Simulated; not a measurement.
# H2Br (doublet): one geometry, many settings at distance Br1–H2 along a hydrogen transfer = 1.538 Å

Aim: run H2Br (doublet) at one geometry under a spread of methods and options, and see what each costs and gives.

Computed with an electronic-structure code, Gaussian basis. Level: the settings change from run to run.

4 further runs of the same task are left out: 4 that didn't finish.

## Step 1: What is computed

The geometry derives from fragments relaxed apart (PBE0/def2-TZVP) and kept rigid, so it is no stationary point. A hydrogen atom is moved between rigid fragments. No spin-orbit coupling is included. The filled d shell of Br may be among the frozen orbitals whatever the setting's name suggests; the logs give the count.

3 atoms, charge 0, spin multiplicity 2.

Atoms are counted from 1 here; the program's logs count them from 0.

Bond lengths: Br1–H2 1.538 Å.

## Step 2: CCSD(T) on ROHF/aug-cc-pVDZ

Input file in.yaml:

```yaml
crystal:
  periodic: [false, false, false]
  atoms:
    - {symbol: Br, position_ang: [0.000000, 0.000000, -1.326000]}
    - {symbol: H, position_ang: [0.000000, 0.000000, 0.212000]}
    - {symbol: H, position_ang: [0.000000, 0.000000, 1.114000]}
basis:
  gaussian: {orbitals: aug-cc-pVDZ}
magnetization: {spin_polarized: false, initial_magnetization: 1}
correlation: {method: ccsd_t, electrons: valence}
scf: {omitted_lower_state_checks: [cluster_reference]}
```

On the command line:

```console
> dft run in.yaml --threads 1 --pin off --events-out ev --progress --plain --max-ram 2393MiB
```

What it wrote:

```text
Functional definition: HF
  name "HF"
  cite "Fock, Z. Phys. 61, 126 (1930) doi:10.1007/BF01340294"
  parent pbe
  exchange = exact_x
  correlation = 0
these checks for a lower state are left out or cut short: cluster_reference
561 factors; integrals over basis functions are off by at most 9.9e-4 eV
mean field evaluation 1: about -70026.7310 eV, gradient 7.8e0 eV
mean field evaluation 2: about -70026.7314 eV, gradient 7.8e0 eV
mean field evaluation 4: about -70027.0979 eV, gradient 1.0e0 eV
mean field evaluation 8: about -70027.1055 eV, gradient 6.1e-3 eV
mean field evaluation 16: about -70025.3920 eV, gradient 9.4e-6 eV
mean field -70027.10551496 eV, -2573.4486615979 hartree, gradient 3.2e-6 eV, S^2 0.750000; 3 other end points of the search recorded, 0 dependent functions left out
9 core orbitals not correlated: weight in the atoms' cores, before any rotation towards them, 1.000 or more for the frozen orbitals, at most 0.000 for the correlated occupied ones
reference -70027.10551496 eV, -2573.4486615979 hartree; 10, 9 occupied and 35, 36 virtual orbitals, 561 factors
second order -4.52546783 eV of doubles, -0.13921432 eV of singles
cycle   1  -4.98817006 eV  change   -3.2e-1 eV  update   4.5e-2
cycle   2  -5.11314227 eV  change   -1.2e-1 eV  update   1.6e-2
cycle   3  -5.12762260 eV  change   -1.4e-2 eV  update   6.0e-3
cycle   4  -5.12752736 eV  change    9.5e-5 eV  update   2.7e-3
cycle   5  -5.12820386 eV  change   -6.8e-4 eV  update   1.1e-3
cycle   6  -5.12829111 eV  change   -8.7e-5 eV  update   2.8e-4
cycle   7  -5.12836752 eV  change   -7.6e-5 eV  update   7.3e-5
cycle   8  -5.12837894 eV  change   -1.1e-5 eV  update   1.9e-5
perturbative correction -0.12276837 eV, -0.0045116542 hartree
Total energy: -70032.35666226 eV, -2573.6416377019 hartree
Checks for a lower state left out: cluster_reference
```

Run time: 1.5 s. Hardware: 1 thread of Intel Xeon 6975P-C, shared host.

From the report: correlation -5.2511 eV; T1 0.015; largest double amplitude 0.04.

## Step 3: BCCD(T)/def2-SVPD

Input file in.yaml:

```yaml
crystal:
  periodic: [false, false, false]
  atoms:
    - {symbol: Br, position_ang: [0.000000, 0.000000, -1.326000]}
    - {symbol: H, position_ang: [0.000000, 0.000000, 0.212000]}
    - {symbol: H, position_ang: [0.000000, 0.000000, 1.114000]}
basis:
  gaussian: {orbitals: def2-SVPD}
magnetization: {spin_polarized: true, initial_magnetization: 1}
hamiltonian: {xc: {name: r2SCAN}}
correlation: {method: bccd_t, electrons: outside_noble_gas}
scf: {lower_state_search: off}
```

Launched as before.

What it wrote, shortened:

```text
Functional definition: r2SCAN
  name "r2SCAN"
  cite "Furness, Kaplan, Ning, Perdew & Sun, J. Phys. Chem. Lett. 11, 8208 (2020) doi:10.1021/acs.jpclett.0c02405"
  cite "Furness, Kaplan, Ning, Perdew & Sun, J. Phys. Chem. Lett. 11, 9248 (2020) doi:10.1021/acs.jpclett.0c03077"
  parent r2scan
[...]
553 factors; integrals over basis functions are off by at most 9.0e-4 eV
[...]
mean field -70067.92266388 eV, -2574.9486641539 hartree, gradient 3.4e-6 eV, S^2 0.757873; 0 other end points of the search recorded, 0 dependent functions left out
14 core orbitals not correlated: weight in the atoms' cores, before any rotation towards them, 1.000 or more for the frozen orbitals, at most 0.000 for the correlated occupied ones
reference -70019.32302526 eV, -2573.1626603765 hartree; 5, 4 occupied and 38, 39 virtual orbitals, 553 factors
second order -4.10839201 eV of doubles, -0.11148973 eV of singles
cycle   1  -4.55377482 eV  change   -3.4e-1 eV  update   4.0e-2
[...]
cycle  10  -4.68051929 eV  change   -2.1e-6 eV  update   3.8e-6
perturbative correction -0.11307127 eV, -0.0041552925 hartree
Total energy: -70024.11661582 eV, -2573.3388215805 hartree
Checks for a lower state left out: stability, starts, cluster_reference, orbital_swaps, neighbouring_geometries, increment
```

Run time: 1.7 s. Hardware: 1 thread of Intel Xeon 6975P-C, shared host.

From the report: ⟨S²⟩ of the determinant 0.758 (pure doublet: 0.75); correlation -4.7936 eV; largest double amplitude 0.05.

## Step 4: CISD/pcseg-2

Input file in.yaml:

```yaml
crystal:
  periodic: [false, false, false]
  atoms:
    - {symbol: Br, position_ang: [0.000000, 0.000000, -1.326000]}
    - {symbol: H, position_ang: [0.000000, 0.000000, 0.212000]}
    - {symbol: H, position_ang: [0.000000, 0.000000, 1.114000]}
basis:
  gaussian: {orbitals: pcseg-2}
magnetization: {spin_polarized: false, initial_magnetization: 1}
hamiltonian: {pseudopotentials: {relativity: none}}
correlation: {active_space: {ras: {orbitals: [4, 1, 52], electrons: 9, max_holes: 2, max_particles: 2}, fixed_orbitals: true}}
scf: {lower_state_search: off}
```

The command is unchanged.

What it wrote:

```text
Functional definition: HF
  name "HF"
  cite "Fock, Z. Phys. 61, 126 (1930) doi:10.1007/BF01340294"
  parent pbe
  exchange = exact_x
  correlation = 0
these checks for a lower state are left out or cut short: stability, starts, cluster_reference, orbital_swaps, neighbouring_geometries, increment
433 factors; integrals over basis functions are off by at most 8.0e-4 eV
mean field evaluation 1: about -70028.0246 eV, gradient 8.0e0 eV
mean field evaluation 2: about -70028.0259 eV, gradient 8.0e0 eV
mean field evaluation 4: about -70028.3989 eV, gradient 1.2e0 eV
mean field evaluation 8: about -70028.4071 eV, gradient 3.2e-3 eV
mean field -70028.40708499 eV, -2573.4964934141 hartree, gradient 9.1e-6 eV, S^2 0.750000; 0 other end points of the search recorded, 0 dependent functions left out
reference -70028.40708499 eV, -2573.4964934141 hartree; 19, 18 occupied and 52, 53 virtual orbitals, 433 factors
state -70033.96174050 eV, -2573.7006232392 hartree
Total energy: -70033.96174050 eV, -2573.7006232392 hartree
Checks for a lower state left out: stability, starts, cluster_reference, orbital_swaps, neighbouring_geometries, increment
```

It took 2.1 s on 1 thread of Intel Xeon 6975P-C, shared host.

From the report: 30,130 determinants.

## Step 5: CISD/cc-pVTZ

Input file in.yaml:

```yaml
crystal:
  periodic: [false, false, false]
  atoms:
    - {symbol: Br, position_ang: [0.000000, 0.000000, -1.326000]}
    - {symbol: H, position_ang: [0.000000, 0.000000, 0.212000]}
    - {symbol: H, position_ang: [0.000000, 0.000000, 1.114000]}
basis:
  gaussian: {orbitals: cc-pVTZ}
magnetization: {spin_polarized: false, initial_magnetization: 1}
correlation: {active_space: {ras: {orbitals: [9, 1, 52], electrons: 19, max_holes: 2, max_particles: 2}, fixed_orbitals: true}}
scf: {lower_state_search: light}
```

The command is unchanged.

What it wrote:

```text
Functional definition: HF
  name "HF"
  cite "Fock, Z. Phys. 61, 126 (1930) doi:10.1007/BF01340294"
  parent pbe
  exchange = exact_x
  correlation = 0
425 factors; integrals over basis functions are off by at most 1.3e-3 eV
mean field evaluation 1: about -70028.7601 eV, gradient 8.2e0 eV
mean field evaluation 2: about -70028.7626 eV, gradient 8.2e0 eV
mean field evaluation 4: about -70029.1400 eV, gradient 1.1e0 eV
mean field evaluation 8: about -70029.1469 eV, gradient 3.8e-3 eV
mean field evaluation 16: about -70027.4478 eV, gradient 1.5e-2 eV
mean field evaluation 32: about -70027.4458 eV, gradient 1.5e-6 eV
mean field -70029.14694444 eV, -2573.5236827476 hartree, gradient 1.7e-6 eV, S^2 0.750000; 4 other end points of the search recorded, 0 dependent functions left out
reference -70029.14694444 eV, -2573.5236827476 hartree; 19, 18 occupied and 52, 53 virtual orbitals, 425 factors
state -70036.18422847 eV, -2573.7822981654 hartree
Total energy: -70036.18422847 eV, -2573.7822981654 hartree
```

It took 20 s on 1 thread of Intel Xeon 6975P-C, shared host; peak memory 0.25 GiB.

From the report: 143,720 determinants.

## Step 6: The runs in one table

| level | correlated | functions | energy (eV) | time |
| --- | --- | --- | --- | --- |
| CCSD(T) on ROHF/aug-cc-pVDZ | valence | 54 | -70032.3567 | 1.5 s |
| BCCD(T)/def2-SVPD (on r2SCAN orbitals) | outside noble gas | 57 | -70024.1166 | 1.7 s |
| CISD/pcseg-2 | outside noble gas | 71 | -70033.9617 | 2.1 s |
| CISD/cc-pVTZ | valence | 71 | -70036.1842 | 20 s |

## Step 7: What came out

```
quantity                               value
    runs                                   4
quickest  CCSD(T) on ROHF/aug-cc-pVDZ, 1.5 s
 slowest                  CISD/cc-pVTZ, 20 s
```

What this shows: Total energies in different bases, with other cores or another treatment of relativity can't be set against each other. CISD/cc-pVTZ took 14 times as long as CCSD(T) on ROHF/aug-cc-pVDZ; the jobs differ in more than the method.
